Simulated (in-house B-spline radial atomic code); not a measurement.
# Po²⁶⁺: excited configurations

Aim: the energies of several excited configurations of Po²⁶⁺ above a reference configuration, each from its own self-consistent run.

Program: in-house B-spline radial atomic code version 1. Level of theory: Dirac-Hartree-Fock, average of configuration, Fermi nucleus, basis-set limit. These are calculated values, not measurements, unless marked.

### Step 1. What is computed

| Property | Result |
| --- | --- |
| element | polonium (Z = 84) |
| charge | +26 |
| electrons | 58 |
| configuration | [Kr] 4d10 4f12 |
| Hamiltonian | Dirac-Coulomb |
| nucleus | Fermi, rms radius 5.563 fm |

The outer shells:

[Kr] 4d10 4f12
```
[Kr] core
4d [↑↓][↑↓][↑↓][↑↓][↑↓]
4f [↑↓][↑↓][↑↓][↑↓][↑↓][↑ ][↑ ]
```

The boxes draw the filling by Hund's rule, which heavy ions in jj coupling don't follow; these runs average over all states of the configuration.

Settings, as recorded:

```ini
Z = 84
electrons = 58.0
configuration = [Kr] 4d10 4f12
hamiltonian = dirac
method = hf
spin_polarised = False
nucleus = fermi
rms_radius = 5.5628
mass_number = 209
atomic_mass = 208.982430361
speed_of_light = 137.035999084
```

The reference is known from an earlier run: -21934.069724 hartree in all. Up to eight levels, counted from the top:

```
orbital  occupation  energy (eV)  <r> (bohr)
  3d5/2           6     -3458.21      0.1568
  4s1/2           2     -1718.10      0.3655
  4p1/2           2     -1581.32      0.3653
  4p3/2           4     -1435.24      0.3956
  4d3/2           4     -1212.34      0.3941
  4d5/2           6     -1184.20      0.4036
  4f5/2     5.14286      -897.95      0.3928
  4f7/2     6.85714      -891.12      0.3973
```

### Step 2. Run with [Kr] 4d9 4f13

Changes to the settings of step 1:

```diff
@@ -2,3 +2,3 @@
 electrons = 58.0
-configuration = [Kr] 4d10 4f12
+configuration = [Kr] 4d9 4f13
 hamiltonian = dirac
```

Results of the run (chosen fields of its result record, rounded):

```text
{
  "status": "converged",
  "scf [iteration, energy, orbital gradient]": [
    [1, -21764.4884328, 5.2],
    [2, -21892.3977124, 2.21],
    [3, -21920.0003001, 0.659],
    [4, -21922.6780039, 0.185],
    [5, -21922.8703391, 0.0846],
    [6, -21922.9195074, 0.0052],
    [7, -21922.9196104, 0.000281],
    [8, -21922.9196107, 1.21e-05],
    [9, -21922.9196107, 5.57e-07]
  ],
  "energy [hartree]": {"total": -21922.9196107, "kinetic": 25749.1836181, "nuclear": -54056.7141686, "coulomb": 6752.52781537, "exact_exchange": -367.916875568},
  "breit [hartree]": {"gaunt": 29.93449, "retardation": -3.161088, "frequency_dependence": -0.6337411},
  "qed [hartree]": {"self_energy": 23.08401, "uehling": -5.057838, "wichmann_kroll": 0.2404995},
  "total_with_corrections [hartree]": -21878.4789948,
  "orbitals [hartree, bohr; first row names the columns]": [
    ["name", "occ", "eps", "<r>"],
    ["1s1/2", 2.0, -3472.847, 0.015538],
    ["2s1/2", 2.0, -654.95994, 0.064622],
    ["2p1/2", 2.0, -629.64212, 0.052962],
    ["2p3/2", 4.0, -539.16051, 0.062083],
    ["3s1/2", 2.0, -181.78121, 0.16761],
    ["3p1/2", 2.0, -170.41019, 0.1584],
    ["3p3/2", 4.0, -149.76118, 0.17481],
    ["3d3/2", 4.0, -131.44165, 0.15197],
    ["3d5/2", 6.0, -127.11165, 0.15695],
    ["4s1/2", 2.0, -63.081569, 0.3656],
    ["4p1/2", 2.0, -58.036836, 0.36533],
    ["4p3/2", 4.0, -52.675139, 0.39571],
    ["4d3/2", 3.6, -44.578264, 0.39392],
    ["4d5/2", 5.4, -43.546549, 0.40343],
    ["4f5/2", 5.5714, -32.937872, 0.39317],
    ["4f7/2", 7.4286, -32.687702, 0.3977]
  ],
  "sum_r [bohr^k]": {"-1": 643.6032, "1": 15.20158, "2": 5.908269},
  "energy_minus_base [hartree]": 11.1501131,
  "energy_minus_base_with_corrections [hartree]": 11.1192865
}
```

Wall time 0.81 s (1 thread, shared host).

energy_minus_base is the energy less that of the reference run.

### Step 3. Run with [Kr] 4d9 4f12 7d1

Changes to the settings of step 2:

```diff
@@ -2,3 +2,3 @@
 electrons = 58.0
-configuration = [Kr] 4d9 4f13
+configuration = [Kr] 4d9 4f12 7d1
 hamiltonian = dirac
```

Main fields:

```text
{
  "status": "converged",
  "scf [iteration, energy, orbital gradient]": [
    [1, -21741.692575, 5.23],
    [2, -21872.6147197, 2.18],
    [3, -21897.3120723, 0.653],
    [4, -21899.8478615, 0.193],
    [5, -21900.0502553, 0.0824],
    [6, -21900.0959674, 0.00495],
    [7, -21900.0960618, 0.000236],
    [8, -21900.096062, 9.69e-06],
    [9, -21900.096062, 4.81e-07]
  ],
  "energy [hartree]": {"total": -21900.096062, "kinetic": 25727.4451641, "nuclear": -53928.9269928, "coulomb": 6665.68881983, "exact_exchange": -364.303053162},
  "breit [hartree]": {"gaunt": 29.93337, "retardation": -3.161313, "frequency_dependence": -0.6340831},
  "qed [hartree]": {"self_energy": 23.08657, "uehling": -5.058185, "wichmann_kroll": 0.2405161},
  "total_with_corrections [hartree]": -21855.6548863,
  "orbitals [hartree, bohr; first row names the columns]": [
    ["name", "occ", "eps", "<r>"],
    ["1s1/2", 2.0, -3474.3806, 0.015538],
    ["2s1/2", 2.0, -656.54254, 0.064624],
    ["2p1/2", 2.0, -631.21328, 0.052965],
    ["2p3/2", 4.0, -540.74151, 0.062087],
    ["3s1/2", 2.0, -183.4052, 0.16758],
    ["3p1/2", 2.0, -172.03129, 0.15837],
    ["3p3/2", 4.0, -151.37625, 0.17475],
    ["3d3/2", 4.0, -133.05487, 0.15192],
    ["3d5/2", 6.0, -128.7252, 0.15689],
    ["4s1/2", 2.0, -64.457432, 0.36435],
    ["4p1/2", 2.0, -59.403964, 0.36388],
    ["4p3/2", 4.0, -53.988146, 0.39383],
    ["4d3/2", 3.6, -45.874644, 0.39137],
    ["4d5/2", 5.4, -44.828112, 0.40068],
    ["4f5/2", 5.1429, -34.29615, 0.38832],
    ["4f7/2", 6.8571, -34.040196, 0.39269],
    ["7d3/2", 0.4, -9.8795241, 1.9554],
    ["7d5/2", 0.6, -9.7940076, 1.9733]
  ],
  "sum_r [bohr^k]": {"-1": 642.0819, "1": 16.67485, "2": 9.960558},
  "energy_minus_base [hartree]": 33.9736618,
  "energy_minus_base_with_corrections [hartree]": 33.9433951
}
```

Wall time 1.1 s (1 thread, shared host).

### Step 4. [Kr] 4d10 4f11 8s1

Changes to the settings of step 3:

```diff
@@ -2,3 +2,3 @@
 electrons = 58.0
-configuration = [Kr] 4d9 4f12 7d1
+configuration = [Kr] 4d10 4f11 8s1
 hamiltonian = dirac
```

Main fields:

```text
{
  "status": "converged",
  "scf [iteration, energy, orbital gradient]": [
    [1, -21755.2016955, 5.25],
    [2, -21884.4680903, 2.05],
    [3, -21907.1437436, 0.657],
    [4, -21909.5357787, 0.198],
    [5, -21909.7378218, 0.0807],
    [6, -21909.7801996, 0.00384],
    [7, -21909.7802497, 0.000192],
    [8, -21909.7802498, 8.38e-06],
    [9, -21909.7802498, 4.02e-07]
  ],
  "energy [hartree]": {"total": -21909.7802498, "kinetic": 25739.0324608, "nuclear": -53944.9562738, "coulomb": 6661.57300067, "exact_exchange": -365.429437481},
  "breit [hartree]": {"gaunt": 29.97088, "retardation": -3.166877, "frequency_dependence": -0.6341231},
  "qed [hartree]": {"self_energy": 23.09057, "uehling": -5.058819, "wichmann_kroll": 0.2405447},
  "total_with_corrections [hartree]": -21865.3037647,
  "orbitals [hartree, bohr; first row names the columns]": [
    ["name", "occ", "eps", "<r>"],
    ["1s1/2", 2.0, -3474.2025, 0.015538],
    ["2s1/2", 2.0, -656.4596, 0.064632],
    ["2p1/2", 2.0, -631.1035, 0.052972],
    ["2p3/2", 4.0, -540.65455, 0.062098],
    ["3s1/2", 2.0, -183.53321, 0.16762],
    ["3p1/2", 2.0, -172.1422, 0.15842],
    ["3p3/2", 4.0, -151.50109, 0.1748],
    ["3d3/2", 4.0, -133.1542, 0.15179],
    ["3d5/2", 6.0, -128.83102, 0.15674],
    ["4s1/2", 2.0, -64.636003, 0.36423],
    ["4p1/2", 2.0, -59.597719, 0.36376],
    ["4p3/2", 4.0, -54.173855, 0.39363],
    ["4d3/2", 4.0, -45.963815, 0.39144],
    ["4d5/2", 6.0, -44.914241, 0.40078],
    ["4f5/2", 4.7143, -34.474203, 0.38783],
    ["4f7/2", 6.2857, -34.217168, 0.39219],
    ["8s1/2", 1.0, -8.4249304, 2.4133]
  ],
  "sum_r [bohr^k]": {"-1": 642.2728, "1": 17.12138, "2": 12.10809},
  "energy_minus_base [hartree]": 24.289474,
  "energy_minus_base_with_corrections [hartree]": 24.2945167
}
```

Wall time 1.1 s (1 thread, shared host).

### Step 5. Configuration [Kr] 4d9 4f12 8s1

Changes to the settings of step 4:

```diff
@@ -2,3 +2,3 @@
 electrons = 58.0
-configuration = [Kr] 4d10 4f11 8s1
+configuration = [Kr] 4d9 4f12 8s1
 hamiltonian = dirac
```

Main fields:

```text
{
  "status": "converged",
  "scf [iteration, energy, orbital gradient]": [
    [1, -21740.0518367, 5.27],
    [2, -21871.6229439, 2.12],
    [3, -21895.9262584, 0.671],
    [4, -21898.4425204, 0.2],
    [5, -21898.6474518, 0.0834],
    [6, -21898.6925028, 0.00491],
    [7, -21898.692591, 0.000223],
    [8, -21898.6925911, 9.17e-06],
    [9, -21898.6925911, 4.69e-07]
  ],
  "energy [hartree]": {"total": -21898.6925911, "kinetic": 25726.8409269, "nuclear": -53920.2609423, "coulomb": 6659.01077664, "exact_exchange": -364.283352359},
  "breit [hartree]": {"gaunt": 29.93371, "retardation": -3.161118, "frequency_dependence": -0.6340257},
  "qed [hartree]": {"self_energy": 23.09059, "uehling": -5.05906, "wichmann_kroll": 0.240556},
  "total_with_corrections [hartree]": -21854.2476427,
  "orbitals [hartree, bohr; first row names the columns]": [
    ["name", "occ", "eps", "<r>"],
    ["1s1/2", 2.0, -3474.5025, 0.015538],
    ["2s1/2", 2.0, -656.67247, 0.064624],
    ["2p1/2", 2.0, -631.34097, 0.052965],
    ["2p3/2", 4.0, -540.86942, 0.062087],
    ["3s1/2", 2.0, -183.52844, 0.16757],
    ["3p1/2", 2.0, -172.15302, 0.15837],
    ["3p3/2", 4.0, -151.49684, 0.17475],
    ["3d3/2", 4.0, -133.17636, 0.15191],
    ["3d5/2", 6.0, -128.84633, 0.15688],
    ["4s1/2", 2.0, -64.57218, 0.3643],
    ["4p1/2", 2.0, -59.515898, 0.36385],
    ["4p3/2", 4.0, -54.099036, 0.39379],
    ["4d3/2", 3.6, -45.984065, 0.39133],
    ["4d5/2", 5.4, -44.937194, 0.40064],
    ["4f5/2", 5.1429, -34.40649, 0.38822],
    ["4f7/2", 6.8571, -34.150375, 0.39258],
    ["8s1/2", 1.0, -8.4244736, 2.4134]
  ],
  "sum_r [bohr^k]": {"-1": 641.9788, "1": 17.12007, "2": 12.10973},
  "energy_minus_base [hartree]": 35.3771326,
  "energy_minus_base_with_corrections [hartree]": 35.3506387
}
```

It took 1.1 s on 1 thread, shared host.

### Step 6. Run with [Kr] 4d9 4f12 7g1

Changes to the settings of step 5:

```diff
@@ -2,3 +2,3 @@
 electrons = 58.0
-configuration = [Kr] 4d9 4f12 8s1
+configuration = [Kr] 4d9 4f12 7g1
 hamiltonian = dirac
```

Main fields:

```text
{
  "status": "converged",
  "scf [iteration, energy, orbital gradient]": [
    [1, -21739.1740923, 5.24],
    [2, -21870.8157859, 2.12],
    [3, -21895.2213015, 0.656],
    [4, -21897.7480373, 0.195],
    [5, -21897.9531023, 0.0817],
    [6, -21897.9984109, 0.00503],
    [7, -21897.9985075, 0.000242],
    [8, -21897.9985077, 9.97e-06],
    [9, -21897.9985077, 4.87e-07]
  ],
  "energy [hartree]": {"total": -21897.9985077, "kinetic": 25725.2709281, "nuclear": -53921.2910548, "coulomb": 6662.32357408, "exact_exchange": -364.301955099},
  "breit [hartree]": {"gaunt": 29.92955, "retardation": -3.160674, "frequency_dependence": -0.6340927},
  "qed [hartree]": {"self_energy": 23.0867, "uehling": -5.058225, "wichmann_kroll": 0.240518},
  "total_with_corrections [hartree]": -21853.5604377,
  "orbitals [hartree, bohr; first row names the columns]": [
    ["name", "occ", "eps", "<r>"],
    ["1s1/2", 2.0, -3474.4726, 0.015538],
    ["2s1/2", 2.0, -656.62905, 0.064624],
    ["2p1/2", 2.0, -631.30153, 0.052964],
    ["2p3/2", 4.0, -540.82815, 0.062086],
    ["3s1/2", 2.0, -183.47065, 0.16757],
    ["3p1/2", 2.0, -172.09842, 0.15836],
    ["3p3/2", 4.0, -151.44047, 0.17474],
    ["3d3/2", 4.0, -133.12299, 0.15191],
    ["3d5/2", 6.0, -128.79238, 0.15687],
    ["4s1/2", 2.0, -64.501368, 0.36432],
    ["4p1/2", 2.0, -59.448136, 0.36385],
    ["4p3/2", 4.0, -54.031288, 0.3938],
    ["4d3/2", 3.6, -45.917972, 0.39134],
    ["4d5/2", 5.4, -44.87111, 0.40066],
    ["4f5/2", 5.1429, -34.34207, 0.38826],
    ["4f7/2", 6.8571, -34.085909, 0.39262],
    ["7g7/2", 0.44444, -7.7320827, 2.2262],
    ["7g9/2", 0.55556, -7.7291916, 2.2277]
  ],
  "sum_r [bohr^k]": {"-1": 641.991, "1": 16.93436, "2": 11.28678},
  "energy_minus_base [hartree]": 36.0712161,
  "energy_minus_base_with_corrections [hartree]": 36.0378437
}
```

Wall time 1.2 s (1 thread, shared host).

### Step 7. The excitation energies

| net move | configuration | energy above the reference (eV) | with Breit, QED, recoil (eV) | largest <r> (bohr) |
| --- | --- | --- | --- | --- |
| 4d → 4f | [Kr] 4d9 4f13 | 303.41 | 302.57 | 0.403 |
| 4f → 8s | [Kr] 4d10 4f11 8s1 | 660.95 | 661.09 | 2.41 |
| 4d → 7d | [Kr] 4d9 4f12 7d1 | 924.47 | 923.65 | 1.97 |
| 4d → 8s | [Kr] 4d9 4f12 8s1 | 962.66 | 961.94 | 2.41 |
| 4d → 7g | [Kr] 4d9 4f12 7g1 | 981.55 | 980.64 | 2.23 |

Quantum defects of the promoted electron, δ = n − ζ/√(−2ε) with ζ = 27 and ε its orbital energy in hartree:

| promotion | δ |
| --- | --- |
| 4f → 8s | 1.422 |
| 4d → 7d | 0.910 |
| 4d → 8s | 1.422 |
| 4d → 7g | 0.133 |

**Reading.** The lowest of them is 4d → 4f at 303.41 eV and the highest 4d → 7g at 981.55 eV. Koopmans' estimate of the ionisation threshold is 891.12 eV; 3 configurations exceed it by over 2 % and could autoionise. Of those tabulated, the defect is largest for 8s (1.42) and least for 7g (0.13). Two partly filled shells share a symmetry and can mix in the average, which may lower the energy, for: 4d → 7d. These are averages over configurations, without correlation, not spectroscopic levels.
